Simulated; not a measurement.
# Cu3O2 (I4/mmm): scan of one input key

The task is a scan of one input key, for Cu3O2 (I4/mmm).

Computed with an electronic-structure code through its Python package. Level of theory: DFT revPBE+D4, plane waves, PAW.

**1. Starting point**

The structure is tetragonal, space group I4/mmm (No. 139). The conventional cell has a = 4.046 Å, b = 4.046 Å, c = 7.347 Å, α = 90.00°, β = 90.00°, γ = 90.00°. Cu (site symmetry -4m2) has 2 O at 1.84 Å as nearest neighbours. Around Cu (site symmetry 4/mmm) lie 4 O at 2.02 Å. O (site symmetry mmm) is surrounded by 4 Cu at 1.84 to 2.02 Å.

No structure file is read: the coordinates are typed or built in the script.

**2. The code**

File run_edit.py:

```python
"""Keys set on an Input object, for Cu3O2."""

import dft as az

system = (
    az.Lattice.of((-2.022982, 2.022982, 3.673617), (2.022982, -2.022982, 3.673617), (2.022982, 2.022982, -3.673617))
    .atom("Cu", (0.25, 0.75, 0.5))
    .atom("Cu", (0.75, 0.25, 0.5))
    .atom("Cu", (0.0, 0.0, 0.0))
    .atom("O", (0.0, 0.5, 0.5))
    .atom("O", (0.5, 0.0, 0.5))
)

job = (
    system.calculation()
    .functional("revpbe", dispersion="d4")
    .pseudopotentials("paw")
    .basis(24 * az.Ry)
    .accuracy("low")
    .kpoints(spacing=0.52)  # the mesh must be finer for metals
    .occupations(az.OccupationsMethod.METHFESSEL_PAXTON, width=0.15)
    .mixing("broyden", ndim=12, beta=0.6)
    .band_table()  # levels at the mesh points
)
typed = job.input()
rows = []
for value in [0.0001, 1e-06, 1e-08]:
    edited = typed.set(az.key.scf.convergence.dr2_threshold, value)
    rep = az.Session.from_dict(edited).plan().execute().report
    rows.append((value, rep["free_energy_ev"], rep["n_iterations"], len(rep["eigenvalues_ev"][0]) if "eigenvalues_ev" in rep else 0))
print("  threshold eV            F eV      iterations    bands listed")
for row in rows:
    print(f"{str(row[0]):>14s}  {row[1]:14.5f}  {row[2]:14d}  {row[3]:14d}")
print(edited.to_yaml())
```

**3. Launch**

The run is started by

```console
python run_edit.py
```

The log of the run:

```text
DeckWarning: basis.ecutwfc = 326.536634951856 eV is below the records' recommended 420 eV, and the density's cutoff is lower with it unless basis.ecutrho_ratio is high enough to keep the records' density cutoff: compare with a run at a higher cutoff
  threshold eV            F eV      iterations    bands listed
        0.0001    -21022.98600               7              42
         1e-06    -21022.98600               8              42
         1e-08    -21022.98600              10              42
crystal:
  lattice:
    - [-2.022982, 2.022982, 3.673617]
    - [2.022982, -2.022982, 3.673617]
    - [2.022982, 2.022982, -3.673617]
  atoms:
    - { symbol: Cu, position: [0.25, 0.75, 0.5] }
    - { symbol: Cu, position: [0.75, 0.25, 0.5] }
    - { symbol: Cu, position: [0.0, 0.0, 0.0] }
    - { symbol: O, position: [0.0, 0.5, 0.5] }
    - { symbol: O, position: [0.5, 0.0, 0.5] }
accuracy: low
basis:
  ecutwfc: 326.536634951856
kpoints:
  mp_grid:
    kspacing: 0.52
hamiltonian:
  xc: revpbe
  dispersion: d4
  pseudopotentials:
    kind: paw
scf:
  mixing:
    algorithm: broyden
    beta: 0.6
    ndim: 12
  occupations:
    method: methfessel_paxton
    width: 0.15
  convergence:
    dr2_threshold: 1.0e-08
output:
  eigenvalues: true
```

(Warnings from the package without file and line, repeats left out.)

Run time: 8.3 s. Hardware: 1 thread of Arm Neoverse V1, shared host; peak memory 0.37 GiB.

**4. The runs side by side**

From the records of these 3 runs:

| run | scf.convergence.dr2_threshold | energy from run 3 (meV/atom) | SCF cycles | CPU time (s) |
| --- | --- | --- | --- | --- |
| 1 | 0.0001 | 0.00 | 7 | 2.5 |
| 2 | 1e-06 | 0.00 | 8 | 2.3 |
| 3 | 1e-08 | 0.00 | 10 | 2.4 |

Energies are free energies F = E - TS of the smeared occupations. 

**5. What came out**

| quantity | value |
| --- | --- |
| runs compared | 3 |
| last run but one, from the last | +0.00 meV/atom |
| within 5 meV/atom of the last run from | 0.0001 |

In words: Runs 1, 2, 3: each has a cutoff under the recommended one, so what rests on them isn't a property of the system. From scf.convergence.dr2_threshold 0.0001 on, the energy stays within 1 meV/atom of the last run. Notes:
- The cutoff lies under the one recommended for these potentials.
- The cell holds an odd number of electrons and is run without spin, so a magnetic state may lie lower.
- The mesh is modest for a metal, so energies can be off by several to tens of meV an atom and pressures by half a GPa or more; differences at equal mesh fare better.
- Without a Hubbard U or exact exchange, semilocal functionals often make such 3d compounds metallic or too weakly gapped.
- The structure comes from a database of computed cells and needn't be a stable or known phase.
